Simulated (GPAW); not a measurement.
Wanted: an ASE script for a GPAW 26.7.0 run.

* Task: band structure
* Functional: PBEsol
* Potentials or basis: PAW data sets generated in the run's folder for this functional
* Cutoff: 600 eV
* Basis: pw
* k mesh: 8 × 8 × 8
* Occupations: fermi-dirac, width 0.05 eV
* Spin: no spin polarisation
* Maxiter: 150
* Band path: GXWKGLUWLK,UX
* Band points: 100

Crystal: Al2Pd.

```
CELL_PARAMETERS angstrom
0.00000 2.94954 2.94954
2.94954 0.00000 2.94954
2.94954 2.94954 0.00000
ATOMIC_POSITIONS crystal
Pd 0.00000 0.00000 0.00000
Al 0.75000 0.75000 0.75000
Al 0.25000 0.25000 0.25000
```

The cell comes from a database or a generator and needn't be the stable form of this composition.

The input as run:

run.py

```python
from ase import Atoms
from ase.dft.bandgap import bandgap
from ase.io import write
from ase.units import GPa
from gpaw import GPAW, PW, setup_paths

setup_paths.insert(0, '.')

atoms = Atoms(['Pd', 'Al', 'Al'],
              cell=[[0.0, 2.9495355677, 2.9495355677],
                    [2.9495355677, 0.0, 2.9495355677],
                    [2.9495355677, 2.9495355677, 0.0]],
              scaled_positions=[[0.0, 0.0, 0.0],
                                [0.75, 0.75, 0.75],
                                [0.25, 0.25, 0.25]],
              pbc=True)

calc = GPAW(mode=PW(600),
            xc='PBEsol',
            kpts={'size': (8, 8, 8), 'gamma': True},
            occupations={'name': 'fermi-dirac', 'width': 0.05},
            nbands=23,
            convergence={'density': 1e-05, 'energy': 1e-05},
            maxiter=150,
            txt='gpaw.txt')
atoms.calc = calc
energy = atoms.get_potential_energy()
forces = atoms.get_forces()
stress = atoms.get_stress()
calc.write('gs.gpw')
write('result.traj', atoms)
print(f'Energy: {energy:.6f} eV')
print('Forces (eV/A):')
print(forces.round(4))
print('Stress (GPa):', (stress / GPa).round(3))
print('Fermi level:', round(calc.get_fermi_level(), 4), 'eV')
print(f'Gap: {bandgap(calc)[0]:.4f} eV, direct: {bandgap(calc, direct=True)[0]:.4f} eV')

path = atoms.cell.bandpath('GXWKGLUWLK,UX', npoints=100, eps=1e-4)
bs_calc = calc.fixed_density(kpts=path, symmetry='off', nbands=36,
                             convergence={'bands': 'CBM+6.0', 'eigenstates': 1e-6}, txt='bands.txt')
bs = bs_calc.band_structure()
bs.write('bs.json')
print(f'Gap on the path: {bandgap(bs_calc)[0]:.4f} eV')
```

Potentials or basis: PAW data sets generated in the run's folder for this functional, pw.

Run with:

```sh
$ gpaw-setup -f PBEsol Al Pd
$ OMP_NUM_THREADS=1 python run.py
```

It gave:

```yaml
Pressure: -0.4 GPa
Band_gap_along_the_path: none (metal or under the smearing width)
```

It took 86 s on 1 thread of Arm Neoverse V2, on a shared host, peak memory 0.33 GiB.
